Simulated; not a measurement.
# FePt3 (Pm-3m): equation of state, part 2 of 4

How stiff is FePt3 (Pm-3m)? Energies and pressures are computed at volumes on both sides of the relaxed cell and fitted.

DFT LDA, scalar-relativistic, plane waves, PAW. Earlier steps stand in the parts before.

### 3 At 1.020 of the relaxed volume

input.yaml

```yaml
crystal:
  lattice:
    - [0.0, 3.8519240922, 3.8519240922]
    - [0.0, -3.8519240922, 3.8519240922]
    - [3.8381337583, 0.0, 0.0]
  atoms:
    - { symbol: Fe, position: [0.0, 0.0, 0.0], spin: 3.4 }
    - { symbol: Pt, position: [0.5, 0.0, 0.0] }
    - { symbol: Pt, position: [0.2500000665, 0.2500000665, 0.5] }
    - { symbol: Pt, position: [0.2500000665, -0.2500000665, 0.5] }
    - { symbol: Fe, position: [0.5, 0.5, 0.0], spin: -3.4 }
    - { symbol: Pt, position: [1.0, 0.5, 0.0] }
    - { symbol: Pt, position: [0.7499999335, 0.7499999335, 0.5] }
    - { symbol: Pt, position: [0.7499999335, 0.2500000665, 0.5] }
basis:
  ecutwfc: 420
  ecutrho_ratio: 4
kpoints:
  mp_grid: { grid: [8, 8, 10] }
hamiltonian:
  xc: lda
scf:
  occupations: { method: gaussian, width: 0.05 }
output:
  forces: true
  stress: true
  eigenvalues: true
  populations: true
magnetization:
  spin_polarized: true
relax:
  f_tol: 0.01
  max_steps: 40
  cell: { stress_tol: 0.1, fix: [volume] }
```

Launch:

```sh
$ dft run input.yaml --threads 4 --pin off --max-ram 10240MiB --backend cpu --events-out ev --progress --plain --runs-dir out
```

Log:

```text
Warning: RAYON_NUM_THREADS=4 ignored (pool sized by the plan → 4); use --threads N
Engine: dft, x86_64-unknown-linux-gnu
Pseudopotentials: kind: paw
Pseudopotential: Fe, paw, valence charge 16, recommended cutoff 420 eV (normal), Fe.paw
Pseudopotential: Pt, paw, valence charge 18, recommended cutoff 420 eV (normal), Pt.paw
Functional definition: SPW92
  exchange = slater_x
  correlation = pw_c
Crystal: 8 atoms, lattice volume = 113.895 Å³
Basis set: ecut = 420 eV, 2233 PW (Γ)
Bands: 89, of which v1, the nominal top of the filled ones, is band 70 counted from 1 (69 counted from 0)
Symmetry: 16 space group operations
Space group: P4/mmm (ITA 123), of the structure as read, at distance tolerance 4.8e-5 Å
Magnetic group: BNS 123.349 (UNI 1009), of the structure as read, at distance tolerance 4.8e-5 Å
k-points: 90 of 640
Non-local potential: Fe, projectors of the file, l = 0: 3, l = 1: 2, l = 2: 3, l = 3: 1
Non-local potential: Pt, projectors of the file, l = 0: 3, l = 1: 2, l = 2: 2, l = 3: 1
PAW form: soft (Blöchl's): semilocal exchange-correlation on the pseudo side does not see the compensation charge
PAW frozen core: Fe, regenerated for the run's functional, and the local potential with it (the file was generated under x = pbe(κ = 0.804, μ = 0.2195149727645171), c = pbe(β = 0.06672455060314922))
PAW frozen core: Pt, regenerated for the run's functional, and the local potential with it (the file was generated under x = pbe(κ = 0.804, μ = 0.2195149727645171), c = pbe(β = 0.06672455060314922))
PAW one-centre angular grid: Fe, 590 points (default); XC on 64 Gauss nodes
PAW one-centre angular grid: Pt, 590 points (default); XC on 64 Gauss nodes
Initial density: superposition of atomic densities (chi_scale 0.1, normalization cell)
Starting moments: Σ|m| = 6.8 μB on 2 of 8 sites
Starting magnetic order: antiferromagnet; a translation exchanges its spin sublattices: spin-degenerate at every k-point
Initial wavefunctions: pseudopotential atomic-orbital guess
Functional: x = slater, c = lda
WARN: the translation (0.5, 0.5, 0) carries every atom to within crystal.symmetry.tolerance of an atom of its element with the starting moment reversed, but both spin channels are solved: site 2 translated lies 1.88e-7 (fractional; 1.02e-6 Å) from site 6 (counted from 0 in this solve's list of atoms, which can differ from the deck's where the deck declares a space group, asks for a supercell or sets defects), and one channel is solved only where every such distance is under 5.68e-14 (fractional). A two-channel solve makes about twice the Hamiltonian applications of a one-channel solve. Where the deck types every atom, coordinates typed digit for digit as the partner's plus the translation, between 0 and 1 (0.2553 and 0.7553), lie under that distance; relaxed ones, or ones converted from Cartesian, may not. crystal.symmetry.spin_inversion_symmetry: false solves both channels without this notice (see the input reference for what else it changes)
SCF iter   1: F=—  HF=-82313.701745 eV  |F-HF|=—  |Δ(HF+E_count)|=         —  Δρ=5.50e-2 (↑5.50e-2 ↓5.50e-2)  dr2=1.53e1  dr2_m=9.21e-2  M=0.000 μB ∫|m|=6.655 μB  β_m=0.30  ethr=3.10e-3  ⟨swp⟩=5.5  Hψ=51711  notcnv=0  defer=255
Mixer restart at iter 1: flushing history
preconditioner: auto → Kerker (q_TF=auto, 2.824 Å⁻¹)  [metal: Δε(μ)=0.017 eV  Ē_g=8.991 eV  σ=0.050 eV  W_gap=0.19  n_scr=38 (ndim 8)  ℏωp=30.3 eV  f_vac=0.000  D(μ)=5.98/eV (n_scr^D=62)]
spin=Collinear: Kerker preconditioning applied to the charge; magnetization (m = ρ↑ − ρ↓) channel mixes plain (no charge-response kernel on spin).
SCF iter   2: F=—  HF=-82312.091540 eV  |F-HF|=—  |Δ(HF+E_count)|=    1.61e0  Δρ=3.51e-2 (↑3.51e-2 ↓3.51e-2)  dr2=6.16e0  dr2_m=4.50e-2  M=-0.000 μB ∫|m|=6.669 μB  β_m=0.54  ethr=3.10e-3  ⟨swp⟩=2.4  Hψ=23087  notcnv=0  defer=2052
SCF iter   3: F=—  HF=-82311.133360 eV  |F-HF|=—  |Δ(HF+E_count)|=   9.58e-1  Δρ=6.27e-3 (↑6.27e-3 ↓6.27e-3)  dr2=1.61e-1  dr2_m=1.64e-3  M=-0.000 μB ∫|m|=6.672 μB  β_m=0.72  ethr=3.10e-3  ⟨swp⟩=2.0  Hψ=24123  notcnv=0  defer=2052
SCF iter   4: F=—  HF=-82311.145136 eV  |F-HF|=—  |Δ(HF+E_count)|=         —  Δρ=4.55e-3 (↑4.55e-3 ↓4.55e-3)  dr2=4.72e-2  dr2_m=2.94e-4  M=-0.000 μB ∫|m|=6.722 μB  β_m=0.72  ethr=1.15e-4  ⟨swp⟩=2.2  Hψ=27322  notcnv=0  defer=2042
Mixer restart at iter 4: flushing history
SCF iter   5: F=—  HF=-82311.146721 eV  |F-HF|=—  |Δ(HF+E_count)|=   1.58e-3  Δρ=3.15e-3 (↑3.15e-3 ↓3.15e-3)  dr2=4.53e-2  dr2_m=3.33e-4  M=0.000 μB ∫|m|=6.695 μB  β_m=0.58  ethr=3.37e-5  ⟨swp⟩=2.3  Hψ=29011  notcnv=0  defer=2036
SCF iter   6: F=—  HF=-82311.136139 eV  |F-HF|=—  |Δ(HF+E_count)|=   1.06e-2  Δρ=1.31e-3 (↑1.31e-3 ↓1.31e-3)  dr2=3.61e-3  dr2_m=5.94e-4  M=-0.000 μB ∫|m|=6.732 μB  β_m=0.79  ethr=3.23e-5  ⟨swp⟩=2.0  Hψ=28990  notcnv=0  defer=2042
SCF iter   7: F=—  HF=-82311.136675 eV  |F-HF|=—  |Δ(HF+E_count)|=   5.37e-4  Δρ=7.96e-4 (↑7.96e-4 ↓7.96e-4)  dr2=1.65e-3  dr2_m=2.97e-4  M=-0.000 μB ∫|m|=6.762 μB  β_m=0.90  ethr=2.58e-6  ⟨swp⟩=2.0  Hψ=29371  notcnv=0  defer=2034
SCF iter   8: F=—  HF=-82311.136704 eV  |F-HF|=—  |Δ(HF+E_count)|=   2.92e-5  Δρ=2.08e-4 (↑2.08e-4 ↓2.08e-4)  dr2=2.48e-4  dr2_m=4.31e-6  M=-0.000 μB ∫|m|=6.759 μB  β_m=0.75  ethr=1.18e-6  ⟨swp⟩=2.0  Hψ=20615  notcnv=0  defer=2034
[... 4 lines left out ...]
SCF iter  13: F=—  HF=-82311.136695 eV  |F-HF|=—  |Δ(HF+E_count)|=   6.50e-9  Δρ=3.49e-6 (↑3.49e-6 ↓1.02e-6)  dr2=1.84e-8  dr2_m=2.13e-9  M=0.000 μB ∫|m|=6.758 μB  β_m=0.67  ethr=2.65e-11  ⟨swp⟩=2.0  Hψ=27404  notcnv=0  defer=2034
SCF iter  14: F=-82311.136695 eV  HF=-82311.136695 eV  |F-HF|=5.56e-8  |Δ(HF+E_count)|=   2.36e-9  Δρ=5.22e-6 (↑5.22e-6 ↓1.25e-6)  dr2=5.78e-8  dr2_m=4.35e-9  M=0.000 μB ∫|m|=6.758 μB  ethr=1.32e-11  ⟨swp⟩=7.8  Hψ=60502  notcnv=0
SCF 1 converged in 14 iterations: F = -82311.136695 eV  dr2 = 5.78e-8
relax step   1: F+E_penalty+E_count = -82311.13669498 eV  Δ(F+E_penalty+E_count) = +0.000e0 eV  max|allowed force component| = 9.019e-6 eV/Å  Δτ_max = 0.0000 Å  P = -5.256 GPa  Ω = 113.895 Å³  fix = [volume]  reactions: volume -5.256 GPa  (14 SCF iters, dr2 threshold 1.00e-7 eV, accepted)
Initial density: handed on by an earlier stage of this run
Starting moments: Σ|m| = 6.8 μB on 2 of 8 sites; this step starts from the density that it was given
Initial wavefunctions: pseudopotential atomic-orbital guess (no wavefunctions were taken with the density)
the translation (0.5, 0.5, 0) carries every atom to within crystal.symmetry.tolerance of an atom of its element with the starting moment reversed, but both spin channels are solved: site 2 translated lies 1.88e-7 (fractional; 1.02e-6 Å) from site 6 (counted from 0 in this solve's list of atoms, which can differ from the deck's where the deck declares a space group, asks for a supercell or sets defects), and one channel is solved only where every such distance is under 5.68e-14 (fractional). A two-channel solve makes about twice the Hamiltonian applications of a one-channel solve. Where the deck types every atom, coordinates typed digit for digit as the partner's plus the translation, between 0 and 1 (0.2553 and 0.7553), lie under that distance; relaxed ones, or ones converted from Cartesian, may not. crystal.symmetry.spin_inversion_symmetry: false solves both channels without this notice (see the input reference for what else it changes)
iter 1 solved again at ethr=2.17e-8 eV; its pass at ethr=3.10e-3 eV (dr2=3.04e-5 eV) is discarded
SCF iter   1: F=—  HF=-82311.136692 eV  |F-HF|=—  |Δ(HF+E_count)|=         —  Δρ=9.17e-7 (↑5.83e-7 ↓9.17e-7)  dr2=1.55e-9  dr2_m=4.53e-11  M=-0.000 μB ∫|m|=6.758 μB  β_m=0.65  ethr=2.17e-8  ⟨swp⟩=3.6  Hψ=99702  notcnv=0
eigensolver tolerance schedule: the retry pair's looser diagonalisation over-reported the residual by 19633.71 of it (diagonalisation noise at 0.16 of the residual, at the tolerance the schedule requests for it); recorded, not acted on — ethr = c·dr2/N_el stays at c = 1.0e-1
preconditioner: auto → Kerker (q_TF=auto, 2.475 Å⁻¹)  [metal: Δε(μ)=0.004 eV  Ē_g=9.164 eV  σ=0.050 eV  W_gap=0.04  n_scr=30 (ndim 8)  ℏωp=30.3 eV  f_vac=0.000  D(μ)=6.03/eV (n_scr^D=62)]
spin=Collinear: Kerker preconditioning applied to the charge; magnetization (m = ρ↑ − ρ↓) channel mixes plain (no charge-response kernel on spin).
SCF iter   2: F=—  HF=-82311.136695 eV  |F-HF|=—  |Δ(HF+E_count)|=   2.81e-6  Δρ=7.28e-7 (↑3.43e-7 ↓7.28e-7)  dr2=5.31e-10  dr2_m=1.49e-10  M=-0.000 μB ∫|m|=6.758 μB  β_m=0.37  ethr=1.11e-12  ⟨swp⟩=3.0  Hψ=36953  notcnv=0
SCF iter   3: F=—  HF=-82311.136695 eV  |F-HF|=—  |Δ(HF+E_count)|=  3.35e-10  Δρ=2.76e-7 (↑2.76e-7 ↓2.28e-7)  dr2=1.93e-10  dr2_m=3.84e-11  M=-0.000 μB ∫|m|=6.758 μB  β_m=0.69  ethr=1.00e-12  ⟨swp⟩=2.0  Hψ=25015  notcnv=0
SCF iter   4: F=—  HF=-82311.136695 eV  |F-HF|=—  |Δ(HF+E_count)|=  1.16e-10  Δρ=2.47e-7 (↑2.47e-7 ↓1.09e-7)  dr2=1.48e-10  dr2_m=1.34e-11  M=-0.000 μB ∫|m|=6.758 μB  β_m=0.84  ethr=1.00e-12  ⟨swp⟩=1.0  Hψ=16020  notcnv=0
SCF iter   5: F=—  HF=-82311.136695 eV  |F-HF|=—  |Δ(HF+E_count)|=  5.82e-11  Δρ=1.93e-7 (↑1.93e-7 ↓5.89e-8)  dr2=7.28e-11  dr2_m=6.20e-12  M=0.000 μB ∫|m|=6.758 μB  β_m=0.84  ethr=1.00e-12  ⟨swp⟩=1.6  Hψ=16429  notcnv=0
SCF iter   6: F=—  HF=-82311.136695 eV  |F-HF|=—  |Δ(HF+E_count)|=  2.91e-11  Δρ=9.94e-8 (↑9.94e-8 ↓5.52e-8)  dr2=1.48e-11  dr2_m=2.21e-12  M=0.000 μB ∫|m|=6.758 μB  β_m=0.83  ethr=1.00e-12  ⟨swp⟩=1.5  Hψ=16415  notcnv=0
SCF iter   7: F=-82311.136695 eV  HF=-82311.136695 eV  |F-HF|=2.47e-10  |Δ(HF+E_count)|=  1.46e-11  Δρ=3.51e-7 (↑3.51e-7 ↓9.12e-8)  dr2=2.35e-10  dr2_m=2.42e-11  M=-0.000 μB ∫|m|=6.758 μB  ethr=1.00e-12  ⟨swp⟩=1.9  Hψ=34756  notcnv=0
SCF 2 converged in 7 iterations: F = -82311.136695 eV  dr2 = 2.35e-10
relax step   2: F+E_penalty+E_count = -82311.13669503 eV  Δ(F+E_penalty+E_count) = -5.234e-8 eV  max|allowed force component| = 1.137e-5 eV/Å  Δτ_max = 0.0000 Å  P = -5.256 GPa  Ω = 113.895 Å³  fix = [volume]  reactions: volume -5.256 GPa  stress off target by 3.82e-2 GPa on what of the cell is left free  SCF on the basis re-selected at this cell (its energy is not comparable with the rows above)  (7 SCF iters)
basis re-selected at this cell: Δ(F+E_penalty+E_count) = -5.234e-8 eV, ΔP = +0.000 GPa vs the last step (what re-selecting the basis moved, of the pressure what is left beyond the Pulay correction that the steps carried, after the strain that the cell walked since its last selection, with what the two solves' SCF thresholds leave and, on support functions, any second-order correction that the steps lacked; it is no measure of the basis error at this ecutwfc). This SCF's stress stands 3.82e-2 GPa from its target on what of the cell is left free (relax.cell.stress_tol is 1.00e-1 GPa) and its largest allowed force component is 1.14e-5 eV/Å (relax.f_tol is 1.00e-2 eV/Å): within both
SCF converged after 7 iterations
Magnetization: -0.0000 μB (70.0000 up, 70.0000 down)
Absolute magnetization: 6.7663 μB (∫|ρ↑−ρ↓|, with the PAW one-centre terms)
Spin contamination: 3.9164 ħ² per cell (⟨S²⟩ above its minimum at these occupations)
Per-site moments (μB) at R_I (Å): [(3.134644227815938, 1.1215259390977224), (6.955894537711493e-8, 1.1215257893998258), (3.8276392400174056e-8, 1.1215256397019095), (3.8276392547022127e-8, 1.1215256397019095), (-3.1346457691582446, 1.1215256397019095), (6.955894459170702e-8, 1.1215257893998258), (3.827639235886935e-8, 1.1215256397019098), (3.827639244424617e-8, 1.1215256397019098)]
Free energy (F): -82311.136695 eV
Harris-Foulkes:  -82311.136695 eV  (|F-HF|=2.47e-10)
Internal energy: -82311.129159 eV  (E = F + TS)
E sigma→0 (E₀):  -82311.132927 eV
Entropy (-TS):   -0.007536 eV (-0.942 meV/atom)
Fermi energy:    22.224674 eV
--- Per-component energies (eV) ---
  E_band       = -1249.300614
  E_kinetic    = 4525.316362
  E_local      = -13041.684248  (includes V_loc(G=0)·N_el)
  E_nonlocal   = 1692.453439
  E_hartree    = 5033.161597
  E_xc         = -1797.514711
  E_vxc        = -2120.779457  (∫ρ·V_xc dr)
  E_paw        = -57680.027284  (= ΣΔE_a)
  E_vpaw       = -2370.932973  (= ΣTr[D̂ρ^β])
  E_aug_tail   = 0.002660  (compensation charges beyond the density's cutoff)
  E_ewald      = -21046.423262
  E_core_change = 3.586288  (= ΣΔE_core)
  E_smearing   = -0.007536  (= −TS)
  E_closure    = 0.000000  (closes the sum)
  Σ components = -82311.136695   (vs F -82311.136695, Δ=0.00e0)
--- Forces (eV/Å), atoms counted from 1 ---
  atom   1  Fe     0.00000000     0.00000000    -0.00000000
  atom   2  Pt     0.00000000     0.00000000    -0.00000000
  atom   3  Pt     0.00000000     0.00000000    -0.00001137
  atom   4  Pt     0.00000000    -0.00001137     0.00000000
  atom   5  Fe     0.00000000     0.00000000     0.00000000
  atom   6  Pt     0.00000000    -0.00000000     0.00000000
  atom   7  Pt     0.00000000     0.00000000     0.00001137
  atom   8  Pt     0.00000000     0.00001137    -0.00000000
  max |Σ_I F_I| component: 3.39e-21 eV/Å
--- Stress (GPa, compression-positive) ---
       -5.294167       0.000000       0.000000
        0.000000      -5.236866      -0.000000
        0.000000      -0.000000      -5.236866
  P = ⅓ Tr σ = -5.2560 GPa (-52.560 kbar)
--- Band table (eV; the first three rows and the last of 180) ---
  k-point 0 ↑: bands = ["-76.6084", "-76.5891", "-76.5891", "-76.5749", "-76.5182", "-76.5135", "-66.3096", "-62.8567", "-32.7548", "-32.7548", "-32.6777", "-30.9084", "-30.9084", "-30.9026", "-30.9005", "-30.8597", "-30.7015", "-30.7015", "-30.6772", "-30.6720", "-30.6459", "-30.6459", "-30.6187", "-30.6187", "-30.5710", "-30.5296", "-30.5076", "-30.5076", "-30.5051", "-29.3733", "-29.3733", "-29.3576", "11.9536", "14.7635", "15.5724", "15.5725", "15.6970", "15.7031", "15.7031", "15.9865", "15.9865", "16.8141", "16.9624", "17.2385", "17.2617", "17.6650", "17.6650", "18.0092", "18.0092", "18.0961", "18.7797", "18.7797", "19.0332", "19.0591", "19.4900", "19.4900", "19.5479", "19.6597", "20.3403", "20.5382", "20.5577", "20.5577", "20.9731", "21.1383", "21.8112", "22.1347", "22.3489", "22.7948", "22.8088", "22.8591", "22.8591", "23.0124", "23.0124", "23.8312", "23.8312", "23.9047", "23.9372", "24.2270", "24.2382", "24.2382", "30.9025", "30.9825", "32.3365", "32.9867", "33.1835", "33.1835", "33.2110", "33.2579", "33.5610"]
  k-point 1 ↑: bands = ["-76.6079", "-76.5891", "-76.5891", "-76.5749", "-76.5182", "-76.5139", "-66.3096", "-62.8567", "-32.7549", "-32.7549", "-32.6780", "-30.9241", "-30.9036", "-30.9036", "-30.8918", "-30.8596", "-30.7300", "-30.7300", "-30.6724", "-30.6555", "-30.6365", "-30.6365", "-30.5996", "-30.5996", "-30.5710", "-30.5296", "-30.5151", "-30.5125", "-30.5125", "-29.3732", "-29.3732", "-29.3576", "12.0892", "14.8530", "15.6088", "15.6825", "15.7414", "15.7642", "15.7642", "15.8620", "15.8620", "16.3220", "16.3914", "17.7100", "17.7100", "17.8083", "17.8892", "18.1468", "18.2290", "18.2290", "18.7789", "18.7789", "19.0381", "19.0666", "19.2224", "19.4516", "19.4516", "19.5732", "20.5744", "20.6131", "20.6131", "20.7168", "20.8773", "21.1871", "21.8180", "22.0427", "22.1159", "22.1159", "22.2191", "22.7960", "22.8091", "22.8752", "22.8752", "23.2802", "23.9215", "24.1608", "24.1812", "24.1812", "24.7501", "24.7501", "30.8130", "31.0714", "31.8045", "31.8045", "32.0339", "32.2067", "32.8454", "33.3280", "33.3280"]
  k-point 2 ↑: bands = ["-76.6067", "-76.5891", "-76.5891", "-76.5749", "-76.5182", "-76.5151", "-66.3096", "-62.8567", "-32.7551", "-32.7551", "-32.6786", "-30.9685", "-30.8905", "-30.8905", "-30.8678", "-30.8578", "-30.7728", "-30.7728", "-30.6735", "-30.6331", "-30.6331", "-30.6107", "-30.5709", "-30.5609", "-30.5609", "-30.5440", "-30.5295", "-30.5255", "-30.5255", "-29.3731", "-29.3731", "-29.3575", "12.4854", "15.1020", "15.5378", "15.5378", "15.6956", "15.7551", "15.7871", "15.9347", "15.9977", "16.0301", "16.0301", "17.8384", "17.8384", "18.1270", "18.5036", "18.5716", "18.7052", "18.7052", "18.7452", "18.7452", "18.7608", "19.1976", "19.2199", "19.3867", "19.4637", "19.4637", "20.5014", "20.5014", "20.5878", "20.6634", "21.2519", "21.3151", "21.3513", "21.3513", "21.8071", "21.8356", "21.8520", "21.9523", "22.6749", "22.6749", "22.8101", "22.8197", "23.8604", "23.9452", "23.9958", "23.9958", "26.0720", "26.0720", "30.1073", "30.1073", "30.5767", "30.5808", "30.5947", "31.1165", "33.1770", "33.1770", "33.7119"]
  k-point 89 ↓: bands = ["-76.5891", "-76.5891", "-76.5891", "-76.5891", "-76.5182", "-76.5182", "-66.3096", "-62.8567", "-32.7521", "-32.7521", "-32.6800", "-30.8799", "-30.8799", "-30.8474", "-30.8310", "-30.7343", "-30.7342", "-30.7071", "-30.7071", "-30.7036", "-30.6919", "-30.6919", "-30.6909", "-30.6467", "-30.6041", "-30.5368", "-30.5368", "-30.5063", "-30.4801", "-29.3792", "-29.3792", "-29.3564", "15.9826", "15.9932", "15.9932", "16.0199", "16.6925", "16.8719", "16.9420", "16.9420", "17.2413", "17.2413", "17.2610", "17.2624", "17.6580", "17.6816", "17.7041", "17.7041", "17.8122", "17.8577", "17.8577", "18.2360", "18.4090", "18.4090", "18.5560", "19.0125", "19.4965", "19.5010", "19.5054", "19.5054", "19.5491", "19.5491", "19.9236", "20.3822", "20.3879", "20.5858", "20.5858", "20.7568", "20.7568", "20.7725", "21.6637", "22.1514", "23.6697", "23.6697", "23.9334", "24.2711", "24.2870", "24.2870", "24.3115", "24.3180", "32.6622", "32.9400", "33.1030", "33.1030", "33.3464", "33.4271", "33.4271", "33.5318", "33.7391"]
--- Relaxed structure (1 steps of the walk, 1 accepted, 1 SCFs on fresh bases) ---
  F+E_penalty+E_count = -82311.13669503 eV   max|allowed force component| = 1.137e-5 eV/Å   (the final SCF, on the basis selected at the relaxed cell)
  cell:  # Å, volume = 113.8952 Å³
    - [0.0, 3.8519240922, 3.8519240922]
    - [0.0, -3.8519240922, 3.8519240922]
    - [3.8381337583, 0.0, 0.0]
  atoms:
    - { symbol: Fe, position: [0.0, 0.0, 0.0] }
    - { symbol: Pt, position: [0.5, 0.0, 0.0] }
    - { symbol: Pt, position: [0.2500000665, 0.2500000665, 0.5] }
    - { symbol: Pt, position: [0.2500000665, -0.2500000665, 0.5] }
    - { symbol: Fe, position: [0.5, 0.5, 0.0] }
    - { symbol: Pt, position: [1.0, 0.5, 0.0] }
    - { symbol: Pt, position: [0.7499999335, 0.7499999335, 0.5] }
    - { symbol: Pt, position: [0.7499999335, 0.25000006649999995, 0.5] }
--- Löwdin populations: 8 sites ---
  site symbol       q [e]    m [muB]
     0     Fe     15.5062     3.1317
     1     Pt     17.9391     0.0000
     2     Pt     17.9296     0.0000
     3     Pt     17.9296     0.0000
     4     Fe     15.5062    -3.1317
     5     Pt     17.9391     0.0000
     6     Pt     17.9296     0.0000
     7     Pt     17.9296     0.0000
  spilling = 0.009936 (of n_electrons = 140.000000)
```

Wall time 88 s (4 threads of Intel Xeon at 2.70GHz, shared host); peak memory 1.5 GiB.

How the relaxation went:

| step | energy from step 1 (meV/atom) | largest force component (eV/Å) | pressure (GPa) | volume (Å³/atom) |
| --- | --- | --- | --- | --- |
| 1 | 0.0 | 0.000 | -5.26 | 14.237 |
| 2 | 0.0 | 0.000 | -5.26 | 14.237 |

Step 1 is the start. Step 2 repeats the geometry before it on a plane-wave basis chosen anew for the final cell, which leaves the energy as it was. The run keeps the 16 symmetry operations that it found, so it can't reach a distortion that breaks them.

In short: volume 14.237 Å³/atom, pressure -5.26 GPa, a metal on this mesh, moments in the atoms' spheres Fe 3.13, -3.13 μB.

(Continued in part 3 of 4.)
